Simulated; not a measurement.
# WC: one candidate structure

Where does WC go from the start given, CuPt (L1_1) type (R-3m, No. 166)?

Method: DFT PBE, scalar-relativistic, plane waves, PAW.

## Step 1: The starting structure

It takes space group R-3m (No. 166, trigonal). Conventional cell: a = 2.464 Å, b = 2.464 Å, c = 11.770 Å, α = 90.00°, β = 90.00°, γ = 120.00°. W (site symmetry -3m) is surrounded by 6 C at 2.42 Å and 6 W at 2.46 Å. Around C (site symmetry -3m) lie 6 W at 2.42 Å and 6 C at 2.46 Å.

Coordinates:

```
W C
1.0
     1.23178    0.71117    3.92346
    -1.23178    0.71117    3.92346
     0.00000   -1.42234    3.92346
W C
1 1
Direct
  0.00000 0.00000 0.00000
  0.50000 0.50000 0.50000
```

This is candidate A: CuPt (L1_1) type (R-3m, No. 166).

## Step 2: A first look at the start (candidate A)

Contents of input.yaml:

```yaml
crystal:
  lattice:
    - [1.2317837176, 0.7111706609, 3.9234592485]
    - [-1.2317837176, 0.7111706609, 3.9234592485]
    - [0.0, -1.4223413218, 3.9234592485]
  atoms:
    - { symbol: W, position: [0.0, 0.0, 0.0] }
    - { symbol: C, position: [0.5, 0.5, 0.5] }
basis:
  ecutwfc: 420
kpoints:
  mp_grid: { grid: [9, 9, 9] }
hamiltonian:
  xc: pbe
scf:
  occupations: { method: gaussian, width: 0.1 }
  lower_state_search: "off"
output:
  forces: true
  stress: true
  eigenvalues: true
```

Started as:

```console
$ dft run input.yaml --threads 1 --pin off --max-ram 2560MiB --backend cpu --events-out ev --progress --plain --runs-dir out
```

What it wrote, cut to the lines that bear on the results:

```text
Warning: RAYON_NUM_THREADS=1 ignored (pool sized by the plan → 1); use --threads N
[...]
Pseudopotentials: kind: paw
Pseudopotential: W, paw, valence charge 14, recommended cutoff 420 eV (normal), W.paw
Pseudopotential: C, paw, valence charge 4, recommended cutoff 420 eV (normal), C.paw
Functional definition: PBE
[...]
Crystal: 2 atoms, lattice volume = 20.622 Å³
Basis set: ecut = 420 eV, 385 PW (Γ), FFT grids on a1−a3, a2−a3, a3, exchange–correlation on 36×36×60 points (8 copies of the dense FFT grid, shifted against one another)
Bands: 13, of which v1, the nominal top of the filled ones, is band 9 counted from 1 (8 counted from 0)
Symmetry: 12 space group operations
Space group: R-3m (ITA 166), of the structure as read, at distance tolerance 2.7e-5 Å
k-points: 85 of 729
[...]
SCF iter   1: F=—  HF=-10630.837010 eV  |F-HF|=—  |Δ(HF+E_count)|=         —  Δρ=9.03e-3  dr2=8.89e-3  ethr=1.77e-3  ⟨swp⟩=5.1  Hψ=5574  notcnv=0
[...]
SCF iter   6: F=-10630.835306 eV  HF=-10630.835306 eV  |F-HF|=4.51e-10  |Δ(HF+E_count)|=   2.21e-8  Δρ=2.42e-6  dr2=8.27e-10  ethr=4.67e-10  ⟨swp⟩=2.5  Hψ=3868  notcnv=0
[...]
SCF converged after 6 iterations
Free energy (F): -10630.835306 eV
[...]
E sigma→0 (E₀):  -10630.832939 eV
Entropy (-TS):   -0.004732 eV (-2.366 meV/atom)
Fermi energy:    21.532606 eV
[...]
--- Forces (eV/Å), atoms counted from 1 ---
  atom   1  W      0.00000000    -0.00000000     0.00000000
  atom   2  C      0.00000000     0.00000000    -0.00000000
[...]
--- Stress (GPa, compression-positive) ---
      101.206817      -0.000000      -0.000000
        0.000000     101.206817      -0.000000
        0.000000      -0.000000     -56.765239
  P = ⅓ Tr σ = 48.5495 GPa (485.495 kbar)
--- Band table (eV; the first three rows and the last of 85) ---
  k-point 0: bands = ["-52.9530", "-17.4781", "-15.6488", "-15.6488", "6.1912", "14.0710", "17.0083", "20.2012", "20.2012", "25.4559", "25.4559", "25.6385", "25.6385"]
[...]
```

Wall time 3.7 s (1 thread of an x86-64 CPU, shared host); peak memory 0.32 GiB.

The probe gives pressure 48.5 GPa, largest force 0.00 eV/Å, gap on this mesh none (metal). Stress or forces are large, so a loose relaxation on a coarse mesh comes first.

## Step 3: Coarse relaxation (candidate A)

input.yaml, as its differences from that of step 2:

```diff
@@ -21 +21,6 @@
   eigenvalues: true
+relax:
+  adjacent_minimum: "off"
+  f_tol: 0.04
+  max_steps: 70
+  cell: { stress_tol: 0.4 }
```

Started as:

```console
$ dft run input.yaml --threads 1 --pin off --max-ram 2560MiB --backend cpu --events-out ev --progress --plain --runs-dir out
```

What it wrote:

```text
Warning: RAYON_NUM_THREADS=1 ignored (pool sized by the plan → 1); use --threads N
basis.fft_grid_basis auto: the FFT boxes are laid along the combinations [[1, 0, -1], [0, 1, -1], [0, 0, 1]] of the cell's own vectors, 2.464, 2.464 and 4.173 Å long. The dense box has 18×18×30 points. Along the cell's own vectors, as sized, it would have 30×30×30, 2.78 times as many. Of the 12 symmetry operations that the crystal satisfies within crystal.symmetry.tolerance (time reversal apart; of a slab, those that keep its plane) the dense box along the cell's own vectors carries 12, and the one as laid loses 8 of those. basis.fft_grid_basis: typed keeps the cell's own vectors: state it where this run's energies or levels are differenced outside the engine with another run's, or held beside a run that keeps those vectors.
Engine: dft, x86_64-unknown-linux-gnu
[... 4 set-up lines as earlier in the session ...]
  parameter kappa = 0.804
  parameter beta = 0.06672455060314922
  exchange = pbe_x(kappa = kappa, mu = beta*pi^2/3)
  correlation = pbe_c(beta = beta)
Crystal: 2 atoms, lattice volume = 20.622 Å³
Basis set: ecut = 420 eV, 385 PW (Γ), FFT grids on a1−a3, a2−a3, a3, exchange–correlation on 36×36×60 points (8 copies of the dense FFT grid, shifted against one another)
Bands: 13, of which v1, the nominal top of the filled ones, is band 9 counted from 1 (8 counted from 0)
[... 2 set-up lines as earlier in the session ...]
k-points: 85 of 729
Non-local potential: W, projectors of the file, l = 0: 3, l = 1: 2, l = 2: 2, l = 3: 1
Non-local potential: C, projectors of the file, l = 0: 2, l = 1: 2, l = 2: 1
PAW form: soft (Blöchl's): semilocal exchange-correlation on the pseudo side does not see the compensation charge
PAW one-centre angular grid: W, 590 points (default); XC on 64 Gauss nodes
PAW one-centre angular grid: C, 110 points (default); XC on 64 Gauss nodes
Initial density: superposition of atomic densities (neutral atoms: chi_scale 0, normalization atom), corrected by the library's trained network
Initial wavefunctions: pseudopotential atomic-orbital guess
Functional: x = pbe(κ = 0.804, μ = 0.2195149727645171), c = pbe(β = 0.06672455060314922)
SCF iter   1: F=—  HF=-10630.837010 eV  |F-HF|=—  |Δ(HF+E_count)|=         —  Δρ=9.03e-3  dr2=8.89e-3  ethr=1.77e-3  ⟨swp⟩=5.1  Hψ=5574  notcnv=0
preconditioner: auto → none  [metal: Δε(μ)=0.056 eV  Ē_g=8.856 eV  σ=0.100 eV  W_gap=0.30  n_scr=2 (ndim 8)  ℏωp=25.9 eV  f_vac=0.000  D(μ)=0.99/eV (n_scr^D=2)  sad-step TF]
SCF iter   2: F=—  HF=-10630.836132 eV  |F-HF|=—  |Δ(HF+E_count)|=   8.78e-4  Δρ=5.31e-3  dr2=3.51e-3  ethr=4.94e-5  ⟨swp⟩=1.3  Hψ=1849  notcnv=0
SCF iter   3: F=—  HF=-10630.835307 eV  |F-HF|=—  |Δ(HF+E_count)|=   8.25e-4  Δρ=3.93e-4  dr2=2.33e-5  ethr=1.95e-5  ⟨swp⟩=2.4  Hψ=1458  notcnv=0
SCF iter   4: F=—  HF=-10630.835306 eV  |F-HF|=—  |Δ(HF+E_count)|=   1.38e-6  Δρ=1.06e-4  dr2=2.49e-6  ethr=1.30e-7  ⟨swp⟩=2.0  Hψ=1770  notcnv=0
iter 5 did not close the SCF: its close was put off for the readings that it lacked (scf_convergence_deferred on its scf_iter line)
SCF iter   5: F=-10630.835306 eV  HF=-10630.835306 eV  |F-HF|=1.08e-8  |Δ(HF+E_count)|=   4.58e-7  Δρ=3.02e-5  dr2=8.41e-8  ethr=1.38e-8  ⟨swp⟩=2.4  Hψ=1783  notcnv=0
SCF iter   6: F=-10630.835306 eV  HF=-10630.835306 eV  |F-HF|=4.49e-10  |Δ(HF+E_count)|=   2.21e-8  Δρ=2.43e-6  dr2=8.29e-10  ethr=4.67e-10  ⟨swp⟩=2.5  Hψ=3864  notcnv=0
SCF 1 converged in 6 iterations: F = -10630.835306 eV  dr2 = 8.29e-10
relax step   1: F+E_penalty+E_count = -10630.83530561 eV  Δ(F+E_penalty+E_count) = +0.000e0 eV  max|allowed force component| = 8.415e-30 eV/Å  Δτ_max = 0.0000 Å  P = +48.549 GPa  Ω = 20.622 Å³  (6 SCF iters, dr2 threshold 1.00e-7 eV, accepted)
Crystal: 2 atoms, lattice volume = 21.904 Å³
Basis set: ecut = 420 eV, 445 PW (Γ), FFT grids on a1−a3, a2−a3, a3, exchange–correlation on 36×36×60 points (8 copies of the dense FFT grid, shifted against one another)
Initial density: handed on by an earlier stage of this run
Initial wavefunctions: those handed on with the density
SCF iter   1: F=—  HF=-10632.166169 eV  |F-HF|=—  |Δ(HF+E_count)|=         —  Δρ=3.36e-2  dr2=6.18e-1  ethr=3.10e-3  ⟨swp⟩=5.4  Hψ=6262  notcnv=0
preconditioner: auto → none  [metal: Δε(μ)=0.051 eV  Ē_g=8.574 eV  σ=0.100 eV  W_gap=0.28  n_scr=2 (ndim 8)  ℏωp=25.1 eV  f_vac=0.000  D(μ)=1.69/eV (n_scr^D=22)]
SCF iter   2: F=—  HF=-10632.081570 eV  |F-HF|=—  |Δ(HF+E_count)|=   8.46e-2  Δρ=1.24e-2  dr2=7.14e-2  ethr=3.10e-3  ⟨swp⟩=1.0  Hψ=1785  notcnv=0
SCF iter   3: F=—  HF=-10632.071811 eV  |F-HF|=—  |Δ(HF+E_count)|=   9.76e-3  Δρ=2.15e-3  dr2=1.08e-3  ethr=3.96e-4  ⟨swp⟩=1.1  Hψ=1111  notcnv=0  defer=1
SCF iter   4: F=—  HF=-10632.071669 eV  |F-HF|=—  |Δ(HF+E_count)|=   1.41e-4  Δρ=3.96e-4  dr2=2.91e-5  ethr=5.98e-6  ⟨swp⟩=2.0  Hψ=1346  notcnv=0  defer=1
SCF iter   5: F=—  HF=-10632.071671 eV  |F-HF|=—  |Δ(HF+E_count)|=   1.80e-6  Δρ=5.41e-5  dr2=4.44e-7  ethr=1.61e-7  ⟨swp⟩=2.1  Hψ=1470  notcnv=0  defer=1
SCF iter   6: F=-10632.071671 eV  HF=-10632.071671 eV  |F-HF|=3.09e-9  |Δ(HF+E_count)|=   1.44e-7  Δρ=7.40e-6  dr2=3.52e-9  ethr=1.11e-9  ⟨swp⟩=5.9  Hψ=5113  notcnv=0
SCF 2 converged in 6 iterations: F = -10632.071671 eV  dr2 = 3.52e-9
relax step   2: F+E_penalty+E_count = -10632.07167125 eV  Δ(F+E_penalty+E_count) = -1.236e0 eV  max|allowed force component| = 4.207e-30 eV/Å  Δτ_max = 0.0000 Å  P = +10.380 GPa  Ω = 21.904 Å³  energy of the carried Pulay correction = -2.293e-3 eV  (6 SCF iters, dr2 threshold 2.00e-7 eV, accepted)
Crystal: 2 atoms, lattice volume = 21.715 Å³
Basis set: ecut = 420 eV, 439 PW (Γ), FFT grids on a1−a3, a2−a3, a3, exchange–correlation on 36×36×60 points (8 copies of the dense FFT grid, shifted against one another)
iter 1 solved again at ethr=2.08e-3 eV; its pass at ethr=3.10e-3 eV (dr2=3.75e-1 eV) is discarded
SCF iter   1: F=—  HF=-10632.966038 eV  |F-HF|=—  |Δ(HF+E_count)|=         —  Δρ=2.94e-2  dr2=3.74e-1  ethr=2.08e-3  ⟨swp⟩=1.0  Hψ=7454  notcnv=0
preconditioner: auto → none  [metal: Δε(μ)=0.096 eV  Ē_g=8.811 eV  σ=0.100 eV  W_gap=0.49  n_scr=2 (ndim 8)  ℏωp=25.2 eV  f_vac=0.000  D(μ)=0.77/eV (n_scr^D=2)]
SCF iter   2: F=—  HF=-10632.910077 eV  |F-HF|=—  |Δ(HF+E_count)|=   5.60e-2  Δρ=1.09e-2  dr2=4.54e-2  ethr=2.08e-3  ⟨swp⟩=1.5  Hψ=1175  notcnv=0
SCF iter   3: F=—  HF=-10632.902396 eV  |F-HF|=—  |Δ(HF+E_count)|=   7.68e-3  Δρ=1.32e-3  dr2=3.14e-4  ethr=2.52e-4  ⟨swp⟩=1.0  Hψ=1271  notcnv=0
SCF iter   4: F=—  HF=-10632.902432 eV  |F-HF|=—  |Δ(HF+E_count)|=   3.63e-5  Δρ=2.57e-4  dr2=5.21e-6  ethr=1.74e-6  ⟨swp⟩=2.1  Hψ=1531  notcnv=0
SCF iter   5: F=—  HF=-10632.902439 eV  |F-HF|=—  |Δ(HF+E_count)|=   7.53e-6  Δρ=4.02e-5  dr2=2.36e-7  ethr=2.90e-8  ⟨swp⟩=2.1  Hψ=1539  notcnv=0
SCF iter   6: F=-10632.902439 eV  HF=-10632.902439 eV  |F-HF|=8.99e-9  |Δ(HF+E_count)|=   8.46e-8  Δρ=5.81e-6  dr2=1.12e-8  ethr=1.11e-9  ⟨swp⟩=5.8  Hψ=4865  notcnv=0
SCF 3 converged in 6 iterations: F = -10632.902439 eV  dr2 = 1.12e-8
relax step   3: F+E_penalty+E_count = -10632.90243938 eV  Δ(F+E_penalty+E_count) = -8.308e-1 eV  max|allowed force component| = 9.203e-31 eV/Å  Δτ_max = 0.0000 Å  P = +3.484 GPa  Ω = 21.715 Å³  energy of the carried Pulay correction = -2.097e-3 eV  (6 SCF iters, dr2 threshold 2.00e-7 eV, accepted)
[... from here on, the SCF cycles and remarks between the steps are left out ...]
relax step   4: F+E_penalty+E_count = -10633.58644114 eV  Δ(F+E_penalty+E_count) = -6.840e-1 eV  max|allowed force component| = 8.415e-30 eV/Å  Δτ_max = 0.0000 Å  P = +3.678 GPa  Ω = 21.294 Å³  energy of the carried Pulay correction = -1.501e-3 eV  (6 SCF iters, dr2 threshold 2.00e-7 eV, accepted)
relax step   5: F+E_penalty+E_count = -10634.10322583 eV  Δ(F+E_penalty+E_count) = -5.168e-1 eV  max|allowed force component| = 2.104e-30 eV/Å  Δτ_max = 0.0000 Å  P = +7.269 GPa  Ω = 20.860 Å³  energy of the carried Pulay correction = -8.646e-4 eV  (6 SCF iters, dr2 threshold 2.00e-7 eV, accepted)
relax step   6: F+E_penalty+E_count = -10634.54063852 eV  Δ(F+E_penalty+E_count) = -4.374e-1 eV  max|allowed force component| = 1.473e-29 eV/Å  Δτ_max = 0.0000 Å  P = +10.224 GPa  Ω = 20.533 Å³  energy of the carried Pulay correction = -4.075e-4 eV  (6 SCF iters, dr2 threshold 2.00e-7 eV, accepted)
relax step   7: F+E_penalty+E_count = -10634.83659817 eV  Δ(F+E_penalty+E_count) = -2.960e-1 eV  max|allowed force component| = 1.052e-30 eV/Å  Δτ_max = 0.0000 Å  P = +11.461 GPa  Ω = 20.353 Å³  energy of the carried Pulay correction = -2.146e-4 eV  (6 SCF iters, dr2 threshold 2.00e-7 eV, accepted)
relax step   8: F+E_penalty+E_count = -10634.94377807 eV  Δ(F+E_penalty+E_count) = -1.072e-1 eV  max|allowed force component| = 4.207e-30 eV/Å  Δτ_max = 0.0000 Å  P = +2.033 GPa  Ω = 20.736 Å³  energy of the carried Pulay correction = -9.672e-4 eV  (6 SCF iters, dr2 threshold 2.00e-7 eV, accepted)
relax step   9: F+E_penalty+E_count = -10634.99550812 eV  Δ(F+E_penalty+E_count) = -5.173e-2 eV  max|allowed force component| = 1.578e-30 eV/Å  Δτ_max = 0.0000 Å  P = -1.198 GPa  Ω = 20.796 Å³  energy of the carried Pulay correction = -1.140e-3 eV  (6 SCF iters, dr2 threshold 2.00e-7 eV, accepted)
relax step  10: F+E_penalty+E_count = -10634.93602389 eV  Δ(F+E_penalty+E_count) = +5.948e-2 eV  max|allowed force component| = 3.155e-30 eV/Å  Δτ_max = 0.0000 Å  P = +10.598 GPa  Ω = 20.086 Å³  energy of the carried Pulay correction = +3.391e-6 eV  (6 SCF iters, dr2 threshold 2.00e-7 eV, rejected (line search))
relax step  11: F+E_penalty+E_count = -10635.00313054 eV  Δ(F+E_penalty+E_count) = -7.622e-3 eV  max|allowed force component| = 8.283e-30 eV/Å  Δτ_max = 0.0000 Å  P = -1.338 GPa  Ω = 20.744 Å³  energy of the carried Pulay correction = -1.088e-3 eV  (6 SCF iters, accepted)
relax step  12: F+E_penalty+E_count = -10635.00424275 eV  Δ(F+E_penalty+E_count) = -1.112e-3 eV  max|allowed force component| = 2.630e-29 eV/Å  Δτ_max = 0.0000 Å  P = +0.207 GPa  Ω = 20.681 Å³  energy of the carried Pulay correction = -9.678e-4 eV  (6 SCF iters, dr2 threshold 2.00e-7 eV, accepted)
relax step  13: F+E_penalty+E_count = -10635.12682583 eV  Δ(F+E_penalty+E_count) = -1.226e-1 eV  max|allowed force component| = 7.363e-30 eV/Å  Δτ_max = 0.0000 Å  P = +6.179 GPa  Ω = 20.681 Å³  stress off target by 9.11e0 GPa  SCF on the basis re-selected at this cell (its energy is not comparable with the rows above)  (6 SCF iters)
relax step  14: F+E_penalty+E_count = -10635.14390250 eV  Δ(F+E_penalty+E_count) = -1.708e-2 eV  max|allowed force component| = 3.155e-30 eV/Å  Δτ_max = 0.0000 Å  P = +1.439 GPa  Ω = 20.942 Å³  energy of the carried Pulay correction = -5.583e-4 eV  (6 SCF iters, dr2 threshold 2.00e-7 eV, accepted)
relax step  15: F+E_penalty+E_count = -10635.14510244 eV  Δ(F+E_penalty+E_count) = -1.200e-3 eV  max|allowed force component| = 1.052e-29 eV/Å  Δτ_max = 0.0000 Å  P = -0.023 GPa  Ω = 21.027 Å³  energy of the carried Pulay correction = -7.504e-4 eV  (6 SCF iters, dr2 threshold 2.00e-7 eV, accepted)
relax step  16: F+E_penalty+E_count = -10635.14533627 eV  Δ(F+E_penalty+E_count) = -2.338e-4 eV  max|allowed force component| = 2.169e-30 eV/Å  Δτ_max = 0.0000 Å  P = +0.060 GPa  Ω = 21.023 Å³  energy of the carried Pulay correction = -7.383e-4 eV  (6 SCF iters, dr2 threshold 2.00e-7 eV, accepted)
iter 1 solved again at ethr=3.26e-8 eV; its pass at ethr=3.10e-3 eV (dr2=5.88e-6 eV) is discarded
SCF iter   1: F=—  HF=-10635.146322 eV  |F-HF|=—  |Δ(HF+E_count)|=         —  Δρ=2.10e-4  dr2=8.24e-7  ethr=3.26e-8  ⟨swp⟩=3.1  Hψ=8598  notcnv=0
preconditioner: auto → none  [metal: Δε(μ)=0.026 eV  Ē_g=9.800 eV  σ=0.100 eV  W_gap=0.14  n_scr=8 (ndim 8)  ℏωp=25.6 eV  f_vac=0.000  D(μ)=2.12/eV (n_scr^D=26)]
SCF iter   2: F=—  HF=-10635.146327 eV  |F-HF|=—  |Δ(HF+E_count)|=   5.28e-6  Δρ=1.04e-4  dr2=1.72e-7  ethr=4.58e-9  ⟨swp⟩=1.9  Hψ=1443  notcnv=0
iter 3 did not close the SCF: its close was put off for the readings that it lacked (scf_convergence_deferred on its scf_iter line)
SCF iter   3: F=-10635.146330 eV  HF=-10635.146330 eV  |F-HF|=9.54e-9  |Δ(HF+E_count)|=   2.58e-6  Δρ=6.87e-6  dr2=1.13e-9  ethr=9.53e-10  ⟨swp⟩=2.0  Hψ=1506  notcnv=0
iter 4 did not close the SCF: its close was put off for the readings that it lacked (scf_convergence_deferred on its scf_iter line)
SCF iter   4: F=-10635.146330 eV  HF=-10635.146330 eV  |F-HF|=0.00e0  |Δ(HF+E_count)|=   9.86e-9  Δρ=6.52e-7  dr2=3.98e-11  ethr=6.27e-12  ⟨swp⟩=2.3  Hψ=1778  notcnv=0
iter 5 did not close the SCF: its close was put off for the readings that it lacked (scf_convergence_deferred on its scf_iter line)
SCF iter   5: F=-10635.146330 eV  HF=-10635.146330 eV  |F-HF|=1.82e-12  |Δ(HF+E_count)|=  1.27e-11  Δρ=1.41e-7  dr2=1.37e-12  ethr=1.00e-12  ⟨swp⟩=1.0  Hψ=1105  notcnv=0
SCF iter   6: F=-10635.146330 eV  HF=-10635.146330 eV  |F-HF|=5.46e-12  |Δ(HF+E_count)|=  1.82e-12  Δρ=1.09e-8  dr2=1.25e-14  ethr=1.00e-12  ⟨swp⟩=1.6  Hψ=2628  notcnv=0
SCF 17 converged in 6 iterations: F = -10635.146330 eV  dr2 = 1.25e-14
relax step  17: F+E_penalty+E_count = -10635.14632985 eV  Δ(F+E_penalty+E_count) = -9.936e-4 eV  max|allowed force component| = 5.982e-30 eV/Å  Δτ_max = 0.0000 Å  P = +0.068 GPa  Ω = 21.023 Å³  stress off target by 1.93e-1 GPa  SCF on the basis re-selected at this cell (its energy is not comparable with the rows above)  (6 SCF iters)
basis re-selected at this cell: Δ(F+E_penalty+E_count) = -9.936e-4 eV, ΔP = +0.008 GPa vs the last step (what re-selecting the basis moved, of the pressure what is left beyond the Pulay correction that the steps carried, after the strain that the cell walked since its last selection, with what the two solves' SCF thresholds leave and, on support functions, any second-order correction that the steps lacked; it is no measure of the basis error at this ecutwfc). This SCF's stress stands 1.93e-1 GPa from its target on what of the cell is left free (relax.cell.stress_tol is 4.00e-1 GPa) and its largest allowed force component is 5.98e-30 eV/Å (relax.f_tol is 4.00e-2 eV/Å): within both
SCF converged after 6 iterations
Free energy (F): -10635.146330 eV
Harris-Foulkes:  -10635.146330 eV  (|F-HF|=5.46e-12)
Internal energy: -10635.135724 eV  (E = F + TS)
E sigma→0 (E₀):  -10635.141027 eV
Entropy (-TS):   -0.010606 eV (-5.303 meV/atom)
Fermi energy:    21.739285 eV
--- Per-component energies (eV) ---
  E_band       = -60.571491
  E_kinetic    = 541.647253
  E_local      = -658.286677  (includes V_loc(G=0)·N_el)
  E_nonlocal   = 26.407367
  E_hartree    = 230.363495
  E_xc         = -316.013625
  E_vxc        = -299.754999  (∫ρ·V_xc dr)
  E_paw        = -8661.348567  (= ΣΔE_a)
  E_vpaw       = -131.311364  (= ΣTr[D̂ρ^β])
  E_aug_tail   = -0.000059  (compensation charges beyond the density's cutoff)
  E_ewald      = -1797.904910
  E_smearing   = -0.010606  (= −TS)
  E_closure    = 0.000000  (closes the sum)
  Σ components = -10635.146330   (vs F -10635.146330, Δ=0.00e0)
--- Forces (eV/Å), atoms counted from 1 ---
  atom   1  W      0.00000000     0.00000000    -0.00000000
  atom   2  C      0.00000000     0.00000000    -0.00000000
  max |Σ_I F_I| component: 1.33e-29 eV/Å
--- Stress (GPa, compression-positive) ---
        0.192564       0.000000      -0.000000
        0.000000       0.192564       0.000000
       -0.000000       0.000000      -0.180329
  P = ⅓ Tr σ = 0.0683 GPa (0.683 kbar)
--- Band table (eV; the first three rows and the last of 85) ---
  k-point 0: bands = ["-53.5116", "-17.5479", "-17.5407", "-17.5407", "6.0081", "18.9962", "19.1334", "19.1334", "20.7097", "20.7943", "20.7943", "20.8877", "20.8877"]
  k-point 1: bands = ["-53.5072", "-17.6145", "-17.5545", "-17.5490", "6.3532", "18.0308", "18.4116", "18.5230", "19.6763", "19.7386", "21.1911", "23.2066", "23.2313"]
  k-point 2: bands = ["-53.4959", "-17.7955", "-17.5734", "-17.5697", "7.3152", "16.1323", "16.8919", "16.9959", "20.4465", "20.5399", "21.7093", "25.8625", "25.8654"]
  k-point 84: bands = ["-53.4737", "-18.1020", "-17.6554", "-17.6134", "10.2765", "12.4036", "15.4737", "15.4867", "22.5419", "22.7036", "23.8396", "27.7743", "29.6963"]
--- Relaxed structure (15 steps of the walk, 14 accepted, 2 SCFs on fresh bases) ---
  F+E_penalty+E_count = -10635.14632985 eV   max|allowed force component| = 5.982e-30 eV/Å   (the final SCF, on the basis selected at the relaxed cell)
  cell:  # Å, volume = 21.0235 Å³
    - [1.5438753189163397, 0.8913568309715683, 2.546179862919767]
    - [-1.5438753189163397, 0.8913568309715683, 2.546179862919767]
    - [5.340394310088727e-34, -1.7827136619431359, 2.546179862919767]
  atoms:
    - { symbol: W, position: [-9.448055882897959e-36, -1.6777099517406476e-35, -2.4396378540914907e-35] }
    - { symbol: C, position: [0.49999999999999994, 0.49999999999999994, 0.5] }
```

Run time: 67 s. Hardware: 1 thread of an x86-64 CPU, shared host; peak memory 0.36 GiB.

Relaxation path:

| step | energy from step 1 (eV/cell) | largest force component (eV/Å) | pressure (GPa) | volume (Å³) |
| --- | --- | --- | --- | --- |
| 1 | 0.0000 | 0.0000 | 48.55 | 20.62 |
| 2 | -1.2364 | 0.0000 | 10.38 | 21.90 |
| 3 | -2.0671 | 0.0000 | 3.48 | 21.72 |
| 4 | -2.7511 | 0.0000 | 3.68 | 21.29 |
| 5 | -3.2679 | 0.0000 | 7.27 | 20.86 |
| 6 | -3.7053 | 0.0000 | 10.22 | 20.53 |
| 7 | -4.0013 | 0.0000 | 11.46 | 20.35 |
| 8 | -4.1085 | 0.0000 | 2.03 | 20.74 |
| 9 | -4.1602 | 0.0000 | -1.20 | 20.80 |
| 10 | -4.1007 | 0.0000 | 10.60 | 20.09 |
| 11 | -4.1678 | 0.0000 | -1.34 | 20.74 |
| 12 | -4.1689 | 0.0000 | 0.21 | 20.68 |
| 13 | -4.2915 | 0.0000 | 6.18 | 20.68 |
| 14 | -4.3086 | 0.0000 | 1.44 | 20.94 |
| 15 | -4.3098 | 0.0000 | -0.02 | 21.03 |
| 16 | -4.3100 | 0.0000 | 0.06 | 21.02 |
| 17 | -4.3110 | 0.0000 | 0.07 | 21.02 |

Step 1 is the start. Steps 13, 17 each repeat the geometry before them on a plane-wave basis chosen anew, so the energy can jump there without any move. Step 10 was tried and not accepted.

Lengths and angles in the start's conventional setting:

|  | before | after | change |
| --- | --- | --- | --- |
| a (Å) | 2.464 | 3.088 | +25.3 % |
| b (Å) | 2.464 | 3.088 | +25.3 % |
| c (Å) | 11.770 | 7.639 | -35.1 % |
| volume (Å³/atom) | 10.31 | 10.51 | +1.9 % |
| shortest distance (Å) | 2.423 | 2.191 | -9.6 % |
| space group (0.01 Å) | R-3m | R-3m | same |

Forces and stress were held to the start's 12 operations: a distortion of lower symmetry was not tested.

[end of part 1 of 2]
